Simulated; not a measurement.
# GeH₃− (triplet): one geometry, many settings, part 2 of 2

Gaussian basis; the settings change from run to run. Earlier steps stand in the parts before.

## Step 9: CCSD/def2-SVP

Contents of in.yaml:

```yaml
crystal:
  periodic: [false, false, false]
  atoms:
    - {symbol: Ge, position_ang: [0.000000, 0.000000, 0.000000]}
    - {symbol: H, position_ang: [1.685905, 0.046488, -0.006500]}
    - {symbol: H, position_ang: [-0.883179, 1.436779, 0.011900]}
    - {symbol: H, position_ang: [-0.802727, -1.483267, -0.005400]}
basis:
  gaussian: {orbitals: def2-SVP}
total_charge: -1
magnetization: {spin_polarized: false, initial_magnetization: 2}
hamiltonian: {xc: {name: PBE0}}
correlation: {method: ccsd, electrons: valence}
scf: {omitted_lower_state_checks: [cluster_reference]}
```

Started as:

```sh
dft run in.yaml --threads 1 --pin off --events-out ev --progress --plain --max-ram 2393MiB
```

The log of the run:

```text
Functional definition: PBE0
  name "PBE0"
  cite "Adamo & Barone, J. Chem. Phys. 110, 6158 (1999) doi:10.1063/1.478522"
  cite "Perdew, Burke & Ernzerhof, Phys. Rev. Lett. 77, 3865 (1996) doi:10.1103/PhysRevLett.77.3865"
  parent pbe
  parameter a = 0.25
  parameter kappa = 0.804
  parameter beta = 0.06672455060314922
  exchange = (1 - a)*pbe_x(kappa = kappa, mu = beta*pi^2/3) + a*exact_x
  correlation = pbe_c(beta = beta)
these checks for a lower state are left out or cut short: cluster_reference
469 factors; integrals over basis functions are off by at most 1.3e-3 eV
mean field evaluation 1: about -56548.7446 eV, gradient 2.1e1 eV
mean field evaluation 2: about -56548.7658 eV, gradient 2.0e1 eV
mean field evaluation 4: about -56549.3868 eV, gradient 5.9e-1 eV
mean field evaluation 8: about -56549.3888 eV, gradient 2.2e-2 eV
mean field evaluation 16: about -56549.3888 eV, gradient 1.3e-5 eV
mean field -56549.38883495 eV, -2078.1517091319 hartree, gradient 5.7e-7 eV, S^2 2.000000; 0 other end points of the search recorded, 0 dependent functions left out
9 core orbitals not correlated: weight in the atoms' cores, before any rotation towards them, 1.000 or more for the frozen orbitals, at most 0.000 for the correlated occupied ones
reference -56509.63994512 eV, -2076.6909643736 hartree; 10, 8 occupied and 28, 30 virtual orbitals, 469 factors
second order -6.75733674 eV of doubles, -0.36502513 eV of singles
cycle   1  -6.90227413 eV  change    2.1e-1 eV  update   7.1e-2
cycle   2  -7.19752277 eV  change   -3.0e-1 eV  update   2.4e-2
cycle   3  -7.23219891 eV  change   -3.5e-2 eV  update   1.0e-2
cycle   4  -7.23093509 eV  change    1.3e-3 eV  update   3.1e-3
cycle   5  -7.23123225 eV  change   -3.0e-4 eV  update   1.0e-3
cycle   6  -7.23084971 eV  change    3.8e-4 eV  update   3.0e-4
cycle   7  -7.23083536 eV  change    1.4e-5 eV  update   1.1e-4
cycle   8  -7.23086911 eV  change   -3.4e-5 eV  update   4.2e-5
cycle   9  -7.23087202 eV  change   -2.9e-6 eV  update   1.1e-5
Total energy: -56516.87081714 eV, -2076.9566940190 hartree
Checks for a lower state left out: cluster_reference
```

Run time: 2 s. Hardware: 1 thread of Arm Neoverse V2, shared host.

From the report: correlation -7.2309 eV; T1 0.017; largest double amplitude 0.06. The orbitals are Kohn-Sham ones, so correlation energy and T1 don't compare with those on Hartree-Fock orbitals.

## Step 10: CCSD(T)/cc-pVDZ

in.yaml: that of step 9 with these lines changed.

```diff
@@ -8,7 +8,7 @@
 basis:
-  gaussian: {orbitals: def2-SVP}
+  gaussian: {orbitals: cc-pVDZ}
 total_charge: -1
 magnetization: {spin_polarized: false, initial_magnetization: 2}
-hamiltonian: {xc: {name: PBE0}}
-correlation: {method: ccsd, electrons: valence}
-scf: {omitted_lower_state_checks: [cluster_reference]}
+hamiltonian: {xc: {name: B3LYP}}
+correlation: {method: ccsd_t, electrons: all}
+output: {forces: true}
```

The command is unchanged.

The log of the run:

```text
Functional definition: B3LYP
  name "B3LYP"
  cite "Stephens, Devlin, Chabalowski & Frisch, J. Phys. Chem. 98, 11623 (1994) doi:10.1021/j100096a001"
  cite "Becke, Phys. Rev. A 38, 3098 (1988) doi:10.1103/PhysRevA.38.3098"
  cite "Lee, Yang & Parr, Phys. Rev. B 37, 785 (1988) doi:10.1103/PhysRevB.37.785"
  cite "Vosko, Wilk & Nusair, Can. J. Phys. 58, 1200 (1980) doi:10.1139/p80-159"
  parameter a0 = 0.2
  parameter ax = 0.72
  parameter ac = 0.81
  exchange = (1 - a0 - ax)*slater_x + ax*b88_x + a0*exact_x
  correlation = (1 - ac)*vwn_rpa_c + ac*lyp_c
458 factors; integrals over basis functions are off by at most 1.2e-3 eV
mean field evaluation 1: about -56563.8984 eV, gradient 1.3e1 eV
mean field evaluation 2: about -56563.9165 eV, gradient 1.3e1 eV
mean field evaluation 4: about -56564.4400 eV, gradient 5.9e-1 eV
mean field evaluation 8: about -56564.4420 eV, gradient 6.0e-3 eV
mean field evaluation 16: about -56564.4420 eV, gradient 2.1e-6 eV
mean field -56564.44198227 eV, -2078.7049020927 hartree, gradient 2.1e-6 eV, S^2 2.000000; 0 other end points of the search recorded, 0 dependent functions left out
reference -56515.96712777 eV, -2076.9234840471 hartree; 19, 17 occupied and 23, 25 virtual orbitals, 458 factors
second order -3.89499405 eV of doubles, -0.41725998 eV of singles
cycle   1  -4.55047788 eV  change   -2.4e-1 eV  update   5.9e-2
cycle   2  -4.74866074 eV  change   -2.0e-1 eV  update   2.0e-2
cycle   3  -4.76983262 eV  change   -2.1e-2 eV  update   7.7e-3
cycle   4  -4.77051824 eV  change   -6.9e-4 eV  update   2.6e-3
cycle   5  -4.77009925 eV  change    4.2e-4 eV  update   6.7e-4
cycle   6  -4.76989723 eV  change    2.0e-4 eV  update   1.7e-4
cycle   7  -4.76990178 eV  change   -4.5e-6 eV  update   4.5e-5
cycle   8  -4.76991087 eV  change   -9.1e-6 eV  update   1.5e-5
cycle   9  -4.76991075 eV  change    1.2e-7 eV  update   4.8e-6
cycle  10  -4.76991052 eV  change    2.3e-7 eV  update   1.5e-6
cycle  11  -4.76991050 eV  change    2.2e-8 eV  update   5.0e-7
perturbative correction -0.15282671 eV, -0.0056162781 hartree
the calculation of the forces begins
Total energy: -56520.88986498 eV, -2077.1043913030 hartree
Atom 0 at     0.000000     0.000000     0.000000 Å, force    -0.000005    -0.000000     0.000000 eV/Å
Atom 1 at     1.685905     0.046488    -0.006500 Å, force     0.637364     0.017575    -0.002457 eV/Å
Atom 2 at    -0.883179     1.436779     0.011900 Å, force    -0.333887     0.543178     0.004499 eV/Å
Atom 3 at    -0.802727    -1.483267    -0.005400 Å, force    -0.303472    -0.560753    -0.002042 eV/Å
Dipole moment:     0.000001     0.000000    -0.000000 e Å
```

Wall time 20 s (1 thread of Arm Neoverse V2, shared host).

From the report: correlation -4.9227 eV; T1 0.012; largest double amplitude 0.06. The orbitals are Kohn-Sham ones, so correlation energy and T1 don't compare with those on Hartree-Fock orbitals.

## Step 11: The runs in one table

Where basis and cores are those of an earlier UCCSDT(Q)/aug-cc-pVDZ run (-56521.3850 eV), and the records show the same count of frozen orbitals and kind of state, the miss against it is given; a blank cell means that this couldn't be shown. † marks a result that the program doubts.

```
                                           level         correlated  functions  energy (eV)  from UCCSDT(Q) (meV)    time
                             CCSD on ROHF/6-31G*  outside noble gas         41  -56511.8538                           2 s
                   BCCD/6-31G (on PBE0 orbitals)  outside noble gas         35  -56509.3370                         2.5 s
                CCSD/6-31G* (on r2SCAN orbitals)  outside noble gas         41  -56511.5664                         1.8 s
                      BCCD(T) on UHF/aug-cc-pVDZ  outside noble gas         63  -56521.3499                  35.1     8 s
                              MP2 on ROHF/6-31G*  outside noble gas         41  -56511.1124                         0.6 s
CASCI(8,6)/def2-mTZVP (mean of several states) †                            45  -56514.9166                        0.87 s
                           HF (ROHF)/aug-cc-pVDZ                            63  -56517.2143                4170.7   1.7 s
                CCSD/def2-SVP (on PBE0 orbitals)            valence         47  -56516.8708                           2 s
             CCSD(T)/cc-pVDZ (on B3LYP orbitals)                all         42  -56520.8899                          20 s
```

## Step 12: Outcome

This closing draws on all 2 parts.

| quantity | value |
| --- | --- |
| runs | 9 |
| quickest | MP2 on ROHF/6-31G*, 0.6 s |
| slowest | CCSD(T)/cc-pVDZ (on B3LYP orbitals), 20 s |

**Reading.** Total energies in different bases, with other cores or another treatment of relativity can't be set against each other. «valence» and «outside noble gas» are the program's key words; the logs give how many orbitals each freezes, and for Ga to Kr the 3d shell needn't follow the word's plain sense. CCSD(T)/cc-pVDZ (on B3LYP orbitals) took 33 times as long as MP2 on ROHF/6-31G*; the jobs differ in more than the method. Hartree-Fock, CASSCF and CASCI lack dynamic correlation by design.

The anion's highest level is positive in at least one run, so there the basis alone may hold the extra electron.
